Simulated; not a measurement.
# HfO2(110) (Fm-3m bulk, slab 7 Å thick) with one adsorbed H per surface cell: relaxation and tunnelling images

Aim: relax HfO2(110) (Fm-3m bulk, slab 7 Å thick) with one adsorbed H per surface cell, then simulate its STM images at several biases, and see how charge moves on adsorption.

Computed with an electronic-structure code (DFT PBEsol, scalar-relativistic, plane waves, PAW, unless a step's input says otherwise).

**1. Starting point**

Symmetry: P1, No. 1, triclinic system. The conventional cell has a = 3.617 Å, b = 5.115 Å, c = 25.974 Å, α = 90.00°, β = 90.00°, γ = 90.00°. Hf (site symmetry 1) has 6 O at 2.21 Å as nearest neighbours. O (site symmetry 1) has 3 Hf at 2.21 Å as nearest neighbours. Around Hf (site symmetry 1) lie 8 O at 2.21 Å. O (site symmetry 1) has 4 Hf at 2.21 Å as nearest neighbours. Only part of the 16 independent sites is listed.

As a file:

```xyz
16
Lattice="3.6169 0.0000 0.0000 0.0000 5.1150 0.0000 0.0000 0.0000 25.9737" Properties=species:S:1:pos:R:3 pbc="T T T"
Hf    1.8084    2.5575    8.5000
O     0.0000    3.8363    8.5000
O     0.0000    1.2788    8.5000
Hf    0.0000    0.0000   10.3084
O     1.8084    1.2788   10.3084
O     1.8084    3.8363   10.3084
Hf    1.8084    2.5575   12.1169
O     0.0000    3.8363   12.1169
O     0.0000    1.2788   12.1169
Hf    0.0000    0.0000   13.9253
O     1.8084    1.2788   13.9253
O     1.8084    3.8363   13.9253
Hf    1.8084    2.5575   15.7337
O     0.0000    3.8363   15.7337
O     0.0000    1.2788   15.7337
H     2.7126    1.9181   17.4737
```

Slab cut from the bulk at the bulk's listed lattice constants, lower half held.

**2. Relaxing the atoms**

input.yaml reads:

```yaml
crystal:
  lattice:
    - [3.61685119, 0.0, 0.0]
    - [0.0, 5.115, 0.0]
    - [0.0, 0.0, 25.9737025611]
  atoms:
    - { symbol: Hf, position: [0.5, 0.5, 0.3272540748] }
    - { symbol: O, position: [0.0, 0.75, 0.3272540748] }
    - { symbol: O, position: [0.0, 0.25, 0.3272540748] }
    - { symbol: Hf, position: [0.0, 0.0, 0.3968793337] }
    - { symbol: O, position: [0.5, 0.25, 0.3968793337] }
    - { symbol: O, position: [0.5, 0.75, 0.3968793337] }
    - { symbol: Hf, position: [0.5, 0.5, 0.4665045829] }
    - { symbol: O, position: [0.0, 0.75, 0.4665045829] }
    - { symbol: O, position: [0.0, 0.25, 0.4665045829] }
    - { symbol: Hf, position: [0.0, 0.0, 0.5361298322] }
    - { symbol: O, position: [0.5, 0.25, 0.5361298322] }
    - { symbol: O, position: [0.5, 0.75, 0.5361298322] }
    - { symbol: Hf, position: [0.5, 0.5, 0.6057550911] }
    - { symbol: O, position: [0.0, 0.75, 0.6057550911] }
    - { symbol: O, position: [0.0, 0.25, 0.6057550911] }
    - { symbol: H, position: [0.75, 0.375, 0.6727459252], spin: 1.0 }
basis:
  ecutwfc: 600.0
  fft_grid_basis: typed
kpoints:
  mp_grid: { grid: [7, 5, 1] }
hamiltonian:
  xc: pbesol
  pseudopotentials: { kind: paw }
scf:
  occupations: { method: gaussian, width: 0.05 }
output:
  forces: true
  eigenvalues: true
  populations: true
efield:
  axis: 3
  dipole_correction: true
  ramp_width: 0.04
magnetization:
  spin_polarized: true
relax:
  adjacent_minimum: "off"
  f_tol: 0.04
  max_steps: 40
  constraints: [{ sites: [0, 1, 2, 3, 4, 5] }]
```

The run is started by

```bash
$ dft run input.yaml --threads 4 --pin off --max-ram 8847MiB --backend cpu --events-out ev --progress --plain --runs-dir out
```

Log:

```text
Warning: RAYON_NUM_THREADS=4 ignored (pool sized by the plan → 4); use --threads N
Engine: dft, x86_64-unknown-linux-gnu
Pseudopotentials: kind: paw
Pseudopotential: Hf, paw, valence charge 26, recommended cutoff 420 eV (normal), Hf.paw
Pseudopotential: O, paw, valence charge 6, recommended cutoff 420 eV (normal), O.paw
Pseudopotential: H, paw, valence charge 1, recommended cutoff 420 eV (normal), H.paw
Functional definition: PBEsol
  exchange = pbesol_x
  correlation = pbesol_c
Crystal: 16 atoms, lattice volume = 480.519 Å³
Basis set: ecut = 600 eV, 16069 PW (Γ), exchange–correlation on 60×90×432 points (8 copies of the dense FFT grid, shifted against one another)
Bands: 116, of which v1, the nominal top of the filled ones, is band 96 counted from 1 (95 counted from 0)
Symmetry: 1 space group operations
k-points: 18 of 35 (time reversal used)
Non-local potential: Hf, projectors of the file, l = 0: 3, l = 1: 2, l = 2: 2, l = 3: 3
Non-local potential: O, projectors of the file, l = 0: 2, l = 1: 2, l = 2: 1
Non-local potential: H, projectors of the file, l = 0: 2, l = 1: 1
PAW form: soft (Blöchl's): semilocal exchange-correlation on the pseudo side does not see the compensation charge
PAW frozen core: Hf, regenerated for the run's functional, and the local potential with it (the file was generated under x = pbe(κ = 0.804, μ = 0.2195149727645171), c = pbe(β = 0.06672455060314922))
PAW frozen core: O, regenerated for the run's functional, and the local potential with it (the file was generated under x = pbe(κ = 0.804, μ = 0.2195149727645171), c = pbe(β = 0.06672455060314922))
PAW one-centre angular grid: Hf, 590 points (default); XC on 64 Gauss nodes
PAW one-centre angular grid: O, 110 points (default); XC on 64 Gauss nodes
PAW one-centre angular grid: H, 110 points (default); XC on 64 Gauss nodes
Initial density: superposition of atomic densities (neutral atoms: chi_scale 0, normalization atom)
Starting moments: Σ|m| = 1 μB on 1 of 16 sites
Initial wavefunctions: pseudopotential atomic-orbital guess
Functional: x = pbesol(κ = 0.804, μ = 0.12345679012345678), c = pbesol(β = 0.046)
SCF iter   1: F=—  HF=-83655.344162 eV  |F-HF|=—  |Δ(HF+E_count)|=         —  Δρ=5.71e-2 (↑5.71e-2 ↓5.65e-2)  dr2=7.61e1  dr2_m=1.82e-2  M=1.000 μB ∫|m|=1.001 μB  β_m=1.00  ethr=3.10e-3  p=0.000 e·Å  D=4.01e-10 V/Å  ΔV_dip=-0.00 eV  dr2_dipole=1.70e-3  V_vac-E_F(+/−)=7.91/7.91 eV  ⟨swp⟩=5.8  Hψ=15541  notcnv=0  defer=60
efield: sawtooth ramp at fractional position 0.9800 (placed from the atoms, in the widest stretch of the axis that holds none; the zero of the levels goes with the place), width 0.0400; the density the first Hamiltonian is built on has a dipole p = 0.000 e·Å; the dipole correction subtracts the counter field D = 4.01e-10 V/Å, which shifts the + side's vacuum level by -0.00 eV against the − side's; the planar-averaged density in the ramp window peaks in size at 1.0e-7 e/Å³
preconditioner: auto → Resta (q_TF=auto, 2.339 Å⁻¹)  ε∞=2.6  [insulator: Δε(μ)=2.382 eV  Ē_g=17.768 eV  σ=0.050 eV  W_gap=1.00  n_scr=114 (ndim 8)  ℏωp=22.8 eV  f_vac=0.585  D(μ)=0.00/eV (n_scr^D=0)  ε∞_Penn≈2.6  vacuum switching on, ρ_ref=2.3e-2 e/Å³]
spin=Collinear: Resta preconditioning applied to the charge; magnetization (m = ρ↑ − ρ↓) channel mixes plain (no charge-response kernel on spin).
SCF iter   2: F=—  HF=-83636.396118 eV  |F-HF|=—  |Δ(HF+E_count)|=    1.89e1  Δρ=1.93e-2 (↑1.93e-2 ↓1.90e-2)  dr2=1.02e1  dr2_m=1.51e-2  M=1.000 μB ∫|m|=1.009 μB  β_m=0.30  ethr=3.10e-3  p=0.010 e·Å  D=3.63e-3 V/Å  ΔV_dip=-0.09 eV  dr2_dipole=1.21e-3  V_vac-E_F(+/−)=6.29/6.38 eV  ⟨swp⟩=3.2  Hψ=9563  notcnv=0  defer=455  κ⁻¹=1.0e0(r=1)
SCF iter   3: F=—  HF=-83634.052321 eV  |F-HF|=—  |Δ(HF+E_count)|=    2.34e0  Δρ=1.48e-2 (↑1.30e-2 ↓1.48e-2)  dr2=2.38e0  dr2_m=5.28e-2  M=0.833 μB ∫|m|=0.847 μB  β_m=0.30  ethr=3.10e-3  p=-0.011 e·Å  D=-4.18e-3 V/Å  ΔV_dip=0.11 eV  dr2_dipole=4.31e-1  V_vac-E_F(+/−)=5.02/4.91 eV  ⟨swp⟩=2.9  Hψ=6308  notcnv=0  defer=476  κ⁻¹=3.5e-2(r=2)
SCF iter   4: F=—  HF=-83633.966302 eV  |F-HF|=—  |Δ(HF+E_count)|=   8.60e-2  Δρ=1.08e-2 (↑9.27e-3 ↓1.08e-2)  dr2=1.24e0  dr2_m=3.05e-2  M=0.949 μB ∫|m|=0.962 μB  β_m=1.00  ethr=1.24e-3  p=-0.168 e·Å  D=-6.34e-2 V/Å  ΔV_dip=1.65 eV  dr2_dipole=3.31e-2  V_vac-E_F(+/−)=5.48/3.83 eV  ⟨swp⟩=3.4  Hψ=6125  notcnv=0  defer=515  κ⁻¹=1.4e-2(r=3)
SCF iter   5: F=—  HF=-83633.846846 eV  |F-HF|=—  |Δ(HF+E_count)|=   1.19e-1  Δρ=4.09e-3 (↑4.09e-3 ↓3.94e-3)  dr2=5.36e-1  dr2_m=2.39e-3  M=1.000 μB ∫|m|=1.032 μB  β_m=1.00  ethr=6.49e-4  p=-0.247 e·Å  D=-9.32e-2 V/Å  ΔV_dip=2.42 eV  dr2_dipole=9.09e-2  V_vac-E_F(+/−)=5.72/3.30 eV  ⟨swp⟩=3.2  Hψ=5712  notcnv=0  defer=515  κ⁻¹=5.3e-3(r=4)
SCF iter   6: F=—  HF=-83633.801349 eV  |F-HF|=—  |Δ(HF+E_count)|=   4.55e-2  Δρ=1.93e-3 (↑1.73e-3 ↓1.93e-3)  dr2=1.72e-1  dr2_m=2.28e-3  M=0.975 μB ∫|m|=1.005 μB  β_m=0.30  ethr=2.80e-4  p=-0.242 e·Å  D=-9.10e-2 V/Å  ΔV_dip=2.36 eV  dr2_dipole=6.11e-2  V_vac-E_F(+/−)=5.43/3.07 eV  ⟨swp⟩=3.0  Hψ=4953  notcnv=0  defer=511  κ⁻¹=1.0e-3(r=5)
SCF iter   7: F=—  HF=-83633.789411 eV  |F-HF|=—  |Δ(HF+E_count)|=   1.19e-2  Δρ=1.72e-3 (↑1.12e-3 ↓1.72e-3)  dr2=6.14e-2  dr2_m=3.14e-3  M=0.967 μB ∫|m|=0.997 μB  β_m=0.30  ethr=9.03e-5  p=-0.201 e·Å  D=-7.55e-2 V/Å  ΔV_dip=1.96 eV  dr2_dipole=1.34e-2  V_vac-E_F(+/−)=5.37/3.41 eV  ⟨swp⟩=4.6  Hψ=5137  notcnv=0  defer=486  κ⁻¹=1.4e-4(r=6)
SCF iter   8: F=—  HF=-83633.788189 eV  |F-HF|=—  |Δ(HF+E_count)|=   1.22e-3  Δρ=1.26e-3 (↑9.36e-4 ↓1.26e-3)  dr2=2.64e-2  dr2_m=2.83e-3  M=0.951 μB ∫|m|=0.982 μB  β_m=0.30  ethr=3.21e-5  p=-0.174 e·Å  D=-6.57e-2 V/Å  ΔV_dip=1.71 eV  dr2_dipole=9.11e-3  V_vac-E_F(+/−)=5.37/3.66 eV  ⟨swp⟩=3.8  Hψ=5465  notcnv=0  defer=457  κ⁻¹=3.6e-5(r=7)
SCF iter   9: F=—  HF=-83633.793231 eV  |F-HF|=—  |Δ(HF+E_count)|=   5.04e-3  Δρ=9.34e-4 (↑9.34e-4 ↓5.39e-4)  dr2=2.33e-2  dr2_m=5.74e-4  M=1.000 μB ∫|m|=1.030 μB  β_m=0.30  ethr=1.38e-5  p=-0.198 e·Å  D=-7.45e-2 V/Å  ΔV_dip=1.93 eV  dr2_dipole=8.53e-3  V_vac-E_F(+/−)=5.47/3.53 eV  ⟨swp⟩=2.2  Hψ=5346  notcnv=0  defer=452  κ⁻¹=1.3e-5(r=8)
SCF iter  10: F=—  HF=-83633.791245 eV  |F-HF|=—  |Δ(HF+E_count)|=   1.99e-3  Δρ=6.51e-4 (↑6.51e-4 ↓3.90e-4)  dr2=4.22e-3  dr2_m=8.68e-4  M=0.992 μB ∫|m|=1.023 μB  β_m=1.20  ethr=1.22e-5  p=-0.187 e·Å  D=-7.03e-2 V/Å  ΔV_dip=1.82 eV  dr2_dipole=1.47e-3  V_vac-E_F(+/−)=5.43/3.61 eV  ⟨swp⟩=1.6  Hψ=3897  notcnv=0  defer=452
Mixer restart at iter 10: flushing history
spin-set hold released at iteration 10 (site moments contracting): the magnetisation degrees of freedom join the quasi-Newton model from the next iteration; the mixer history was flushed
SCF iter  11: F=—  HF=-83633.797152 eV  |F-HF|=—  |Δ(HF+E_count)|=   5.91e-3  Δρ=2.07e-3 (↑1.34e-3 ↓2.07e-3)  dr2=2.70e-1  dr2_m=3.05e-3  M=0.886 μB ∫|m|=0.926 μB  β_m=1.20  ethr=2.21e-6  p=-0.175 e·Å  D=-6.60e-2 V/Å  ΔV_dip=1.71 eV  dr2_dipole=1.30e-1  V_vac-E_F(+/−)=5.39/3.68 eV  ⟨swp⟩=2.2  Hψ=6323  notcnv=0  defer=452  κ⁻¹=1.0e0(r=1)
density mixer auto → broyden: no gap read (density of states about μ 0.31 of a free-electron gas's, 114 screened modes)
SCF iter  12: F=—  HF=-83633.792914 eV  |F-HF|=—  |Δ(HF+E_count)|=   4.24e-3  Δρ=7.20e-4 (↑1.17e-4 ↓7.20e-4)  dr2=5.78e-3  dr2_m=6.11e-4  M=0.974 μB ∫|m|=1.009 μB  β_m=1.20  ethr=2.21e-6  p=-0.186 e·Å  D=-6.99e-2 V/Å  ΔV_dip=1.82 eV  dr2_dipole=1.17e-3  V_vac-E_F(+/−)=5.44/3.62 eV  ⟨swp⟩=2.0  Hψ=4778  notcnv=0  defer=452  κ⁻¹=4.7e-3(r=2)
SCF iter  13: F=—  HF=-83633.792972 eV  |F-HF|=—  |Δ(HF+E_count)|=   5.72e-5  Δρ=5.88e-4 (↑1.59e-4 ↓5.88e-4)  dr2=6.74e-3  dr2_m=3.67e-4  M=0.971 μB ∫|m|=1.007 μB  β_m=1.20  ethr=2.21e-6  p=-0.186 e·Å  D=-7.02e-2 V/Å  ΔV_dip=1.82 eV  dr2_dipole=2.47e-3  V_vac-E_F(+/−)=5.45/3.63 eV  ⟨swp⟩=1.7  Hψ=4216  notcnv=0  defer=445  κ⁻¹=7.5e-5(r=3)
SCF iter  14: F=—  HF=-83633.792937 eV  |F-HF|=—  |Δ(HF+E_count)|=   3.49e-5  Δρ=1.41e-4 (↑9.32e-5 ↓1.41e-4)  dr2=3.97e-4  dr2_m=1.75e-5  M=0.982 μB ∫|m|=1.020 μB  β_m=1.20  ethr=2.21e-6  p=-0.191 e·Å  D=-7.19e-2 V/Å  ΔV_dip=1.87 eV  dr2_dipole=9.87e-5  V_vac-E_F(+/−)=5.48/3.62 eV  ⟨swp⟩=1.7  Hψ=4627  notcnv=0  defer=445  κ⁻¹=2.2e-5(r=4)
SCF iter  15: F=—  HF=-83633.793209 eV  |F-HF|=—  |Δ(HF+E_count)|=   2.72e-4  Δρ=7.92e-5 (↑5.36e-5 ↓7.92e-5)  dr2=8.75e-5  dr2_m=5.63e-6  M=0.984 μB ∫|m|=1.023 μB  β_m=1.20  ethr=2.08e-7  p=-0.192 e·Å  D=-7.24e-2 V/Å  ΔV_dip=1.88 eV  dr2_dipole=6.67e-6  V_vac-E_F(+/−)=5.49/3.61 eV  ⟨swp⟩=2.0  Hψ=5030  notcnv=0  defer=445  κ⁻¹=1.6e-5(r=5)
SCF iter  16: F=—  HF=-83633.793371 eV  |F-HF|=—  |Δ(HF+E_count)|=   1.62e-4  Δρ=4.05e-5 (↑2.94e-5 ↓4.05e-5)  dr2=6.59e-5  dr2_m=6.18e-7  M=0.986 μB ∫|m|=1.026 μB  β_m=1.20  ethr=2.09e-8  p=-0.193 e·Å  D=-7.28e-2 V/Å  ΔV_dip=1.89 eV  dr2_dipole=2.73e-5  V_vac-E_F(+/−)=5.50/3.61 eV  ⟨swp⟩=16.5  Hψ=24456  notcnv=0  κ⁻¹=4.1e-6(r=6)
SCF iter  17: F=-83633.793386 eV  HF=-83633.793388 eV  |F-HF|=1.88e-6  |Δ(HF+E_count)|=   1.67e-5  Δρ=1.19e-5 (↑9.25e-6 ↓1.19e-5)  dr2=2.63e-6  dr2_m=1.18e-7  M=0.985 μB ∫|m|=1.026 μB  ethr=2.09e-8  p=-0.193 e·Å  D=-7.28e-2 V/Å  ΔV_dip=1.89 eV  dr2_dipole=8.36e-7  V_vac-E_F(+/−)=5.50/3.61 eV  ⟨swp⟩=6.2  Hψ=14416  notcnv=0
SCF 1 converged in 17 iterations: F = -83633.793386 eV  dr2 = 2.63e-6
relax step   1: F+E_penalty+E_count = -83633.79338587 eV  Δ(F+E_penalty+E_count) = +0.000e0 eV  max|allowed force component| = 3.037e0 eV/Å  Δτ_max = 0.0000 Å  (17 SCF iters, dr2 threshold 4.00e-5 eV, accepted)
[... from here on, the SCF cycles and remarks between the steps are left out, and one step in 2 is shown ...]
relax step   2: F+E_penalty+E_count = -83634.29599525 eV  Δ(F+E_penalty+E_count) = -5.026e-1 eV  max|allowed force component| = 8.786e-1 eV/Å  Δτ_max = 0.1984 Å  (8 SCF iters, dr2 threshold 1.00e-4 eV, accepted)
relax step   4: F+E_penalty+E_count = -83634.55429916 eV  Δ(F+E_penalty+E_count) = -6.805e-2 eV  max|allowed force component| = 2.050e-1 eV/Å  Δτ_max = 0.1936 Å  (7 SCF iters, dr2 threshold 2.56e-5 eV, accepted)
relax step   6: F+E_penalty+E_count = -83634.62673924 eV  Δ(F+E_penalty+E_count) = -4.218e-2 eV  max|allowed force component| = 3.074e-1 eV/Å  Δτ_max = 0.1955 Å  (7 SCF iters, dr2 threshold 6.59e-6 eV, accepted)
relax step   8: F+E_penalty+E_count = -83635.02294641 eV  Δ(F+E_penalty+E_count) = -3.112e-1 eV  max|allowed force component| = 1.069e0 eV/Å  Δτ_max = 0.1962 Å  (14 SCF iters, dr2 threshold 1.00e-4 eV, accepted)
relax step  10: F+E_penalty+E_count = -83635.35654387 eV  Δ(F+E_penalty+E_count) = -1.162e-1 eV  max|allowed force component| = 2.941e-1 eV/Å  Δτ_max = 0.2000 Å  (11 SCF iters, dr2 threshold 1.00e-4 eV, accepted)
relax step  12: F+E_penalty+E_count = -83635.32936885 eV  Δ(F+E_penalty+E_count) = +1.049e-1 eV  max|allowed force component| = 2.735e0 eV/Å  Δτ_max = 0.1950 Å  (11 SCF iters, dr2 threshold 1.00e-4 eV, rejected (line search))
relax step  14: F+E_penalty+E_count = -83635.51079048 eV  Δ(F+E_penalty+E_count) = -2.796e-2 eV  max|allowed force component| = 2.691e-1 eV/Å  Δτ_max = 0.1000 Å  (11 SCF iters, dr2 threshold 4.32e-6 eV, accepted)
relax step  16: F+E_penalty+E_count = -83635.54170158 eV  Δ(F+E_penalty+E_count) = -5.073e-3 eV  max|allowed force component| = 3.762e-2 eV/Å  Δτ_max = 0.0553 Å  (14 SCF iters, accepted)
SCF converged after 14 iterations
Magnetization: 0.3788 μB (95.6894 up, 95.3106 down)
Absolute magnetization: 0.9888 μB (∫|ρ↑−ρ↓|, with the PAW one-centre terms)
Spin contamination: 0.3064 ħ² per cell (⟨S²⟩ above its minimum at these occupations)
Per-site moments (μB) at R_I (Å): [(-0.05514928067922746, 0.913629738411193), (0.001804412913610598, 0.913629738411193), (0.0016300786854227685, 0.913629738411193), (-0.003051714657338087, 0.881780816071899), (0.0002740385893379679, 0.863365590095832), (-0.00016601351744781258, 0.8711801628121735), (-0.005163919702937893, 0.863365590095832), (-0.00020623013102582234, 0.8844973824295599), (0.001594244556163717, 0.8599697224346564), (0.010405143608657571, 0.855106804525354), (0.004050243449970707, 0.8206718593558403), (0.010063133271287529, 0.855106804525354), (0.07546176347259692, 0.8206718593558403), (0.0008235328364514471, 0.8480672047415774), (0.004654161836894606, 0.4031388258894462), (0.0004365862738346643, 0.4031388258894462)]
Free energy (F): -83635.541702 eV
Harris-Foulkes:  -83635.541702 eV  (|F-HF|=2.18e-10)
Internal energy: -83635.537756 eV  (E = F + TS)
E sigma→0 (E₀):  -83635.539729 eV
Entropy (-TS):   -0.003946 eV (-0.247 meV/atom)
Fermi energy:    4.682148 eV
Dipole field:    D = -0.001416 V/Å  (p = -0.003760 e·Å, saw-weighted, corrected)
Work function:   Φ+ = 3.0912 eV   Φ− = 3.0544 eV
Levels:          The Fermi level and band energies are counted from a zero that moves with the ramp; work functions are not
--- Per-component energies (eV) ---
  E_band       = -2563.873771
  E_kinetic    = 3852.735812
  E_local      = -368909.147470  (includes V_loc(G=0)·N_el)
  E_nonlocal   = -5701.433119
  E_hartree    = 181851.620958
  E_xc         = -2218.190311
  E_vxc        = -2266.626114  (∫ρ·V_xc dr)
  E_paw        = -35554.806545  (= ΣΔE_a)
  E_vpaw       = 6757.587334  (= ΣTr[D̂ρ^β])
  E_aug_tail   = 0.005973  (compensation charges beyond the density's cutoff)
  E_efield     = 0.000003  (sawtooth field / dipole correction)
  E_vefield    = -0.248317  (∫n·V_field dr)
  E_ewald      = 143037.068607
  E_core_change = 6.608337  (= ΣΔE_core)
  E_smearing   = -0.003946  (= −TS)
  E_closure    = 0.000000  (closes the sum)
  Σ components = -83635.541702   (vs F -83635.541702, Δ=0.00e0)
--- Forces (eV/Å), atoms counted from 1 ---
  atom   1  Hf     0.00087296     0.12461178     2.42149872
  atom   2  O     -0.00093873    -1.10392060     0.14872062
  atom   3  O     -0.00033473     0.84913070     0.38982653
  atom   4  Hf    -0.00025261    -0.33606548    -3.26560768
  atom   5  O      0.00178854     0.35322727     0.12927056
  atom   6  O     -0.00938642     0.14040640     0.17874415
  atom   7  Hf     0.00510579    -0.01274632    -0.00123024
  atom   8  O     -0.00225494     0.00125562     0.00751295
  atom   9  O     -0.00066178    -0.00076912    -0.01343734
  atom  10  Hf     0.00727407     0.01690045     0.00878298
  atom  11  O     -0.00637658    -0.00824443    -0.01173731
  atom  12  O      0.00169441    -0.00113811     0.00633993
  atom  13  Hf     0.00410246    -0.03762321     0.01492124
  atom  14  O     -0.00103428     0.00394386     0.00644565
  atom  15  O     -0.00150664     0.01328812     0.00582061
  atom  16  H      0.00191498    -0.00227941    -0.02588303
  max |Σ_I F_I| component: 2.25e-5 eV/Å
--- Band table (eV; the first three rows and the last of 36) ---
[... 4 lines left out ...]
--- Relaxed structure (16 steps of the walk, 15 accepted, 0 SCFs on fresh bases) ---
  F+E_penalty+E_count = -83635.54170158 eV   max|allowed force component| = 3.762e-2 eV/Å
  atoms:
    - { symbol: Hf, position: [0.5, 0.5, 0.3272540748] }
    - { symbol: O, position: [0.0, 0.75, 0.3272540748] }
    - { symbol: O, position: [0.0, 0.25, 0.3272540748] }
    - { symbol: Hf, position: [0.0, 0.0, 0.3968793337] }
    - { symbol: O, position: [0.5, 0.25, 0.3968793337] }
    - { symbol: O, position: [0.5, 0.75, 0.3968793337] }
    - { symbol: Hf, position: [0.49923762971038704, 0.49695524876863406, 0.46113084233181767] }
    - { symbol: O, position: [-0.0006525778665099973, 0.7198138788116317, 0.46772774090389885] }
    - { symbol: O, position: [0.0003990970060882319, 0.2259607949998752, 0.46611276793550444] }
    - { symbol: Hf, position: [-0.0021090152482319264, 0.004125724840636809, 0.5334467017027419] }
    - { symbol: O, position: [0.5012006894414108, 0.295724566316076, 0.5349258934920569] }
    - { symbol: O, position: [0.4985764845496229, 0.8051506994663603, 0.5334581700829539] }
    - { symbol: Hf, position: [0.49763237318607234, 0.5330273162012861, 0.5956133795793074] }
    - { symbol: O, position: [-0.0017374890004014717, 0.7243152736396259, 0.5989035942217007] }
    - { symbol: O, position: [0.0013302421464396863, 0.23431468009249887, 0.607000926149884] }
    - { symbol: H, position: [1.0009993360486893, 0.12021461354526844, 0.637181756462069] }
--- Löwdin populations: 16 sites ---
  site symbol       q [e]    m [muB]
     0     Hf     24.5534    -0.2420
     1      O      6.7027     0.0043
     2      O      6.6958     0.0041
     3     Hf     24.5668    -0.0093
     4      O      6.6283    -0.0024
     5      O      6.6412    -0.0034
     6     Hf     24.6101    -0.0090
     7      O      6.6656     0.0002
     8      O      6.6654     0.0017
     9     Hf     24.5957     0.0292
    10      O      6.6590     0.0124
    11      O      6.6252     0.0220
    12     Hf     24.7720     0.4741
    13      O      6.6509    -0.0042
    14      O      6.6901     0.0082
    15      H      0.6144     0.0274
  spilling = 0.003473 (of n_electrons = 191.000000)
```

Run time: 19 min. Hardware: 4 threads of Intel Xeon 6975P-C (Granite Rapids), shared host; peak memory 3.8 GiB.

Relaxation path:

```
step  energy from step 1 (eV/cell)  largest force component (eV/Å)
   1                        0.0000                          3.0369
   2                       -0.5026                          0.8786
   3                       -0.6929                          0.5528
   4                       -0.7609                          0.2050
   5                       -0.7912                          0.2188
   6                       -0.8334                          0.3074
   7                       -0.9184                          0.6858
   8                       -1.2296                          1.0686
   9                       -1.4470                          0.7589
  10                       -1.5632                          0.2941
  11                       -1.6409                          1.0168
  12                       -1.5360                          2.7354
  13                       -1.6894                          0.2585
  14                       -1.7174                          0.2691
  15                       -1.7432                          0.0992
  16                       -1.7483                          0.0376
```

Step 1 is the start. Step 12 was tried and not accepted.

From step 7 to 8 the energy changes by -0.31 eV where the forces at both ends account for -0.09 eV, so the electrons probably changed state on the way.

A dipole layer in the vacuum cancels the field that periodic copies would set up if the slab's two faces differ.

Atoms 1, 2, 3, 4, 5, 6 (counted from 1; the input counts from 0) are held at their places.

Read from this run: work function 3.09 eV (top face), 3.05 eV (bottom face).

[end of part 1 of 4]
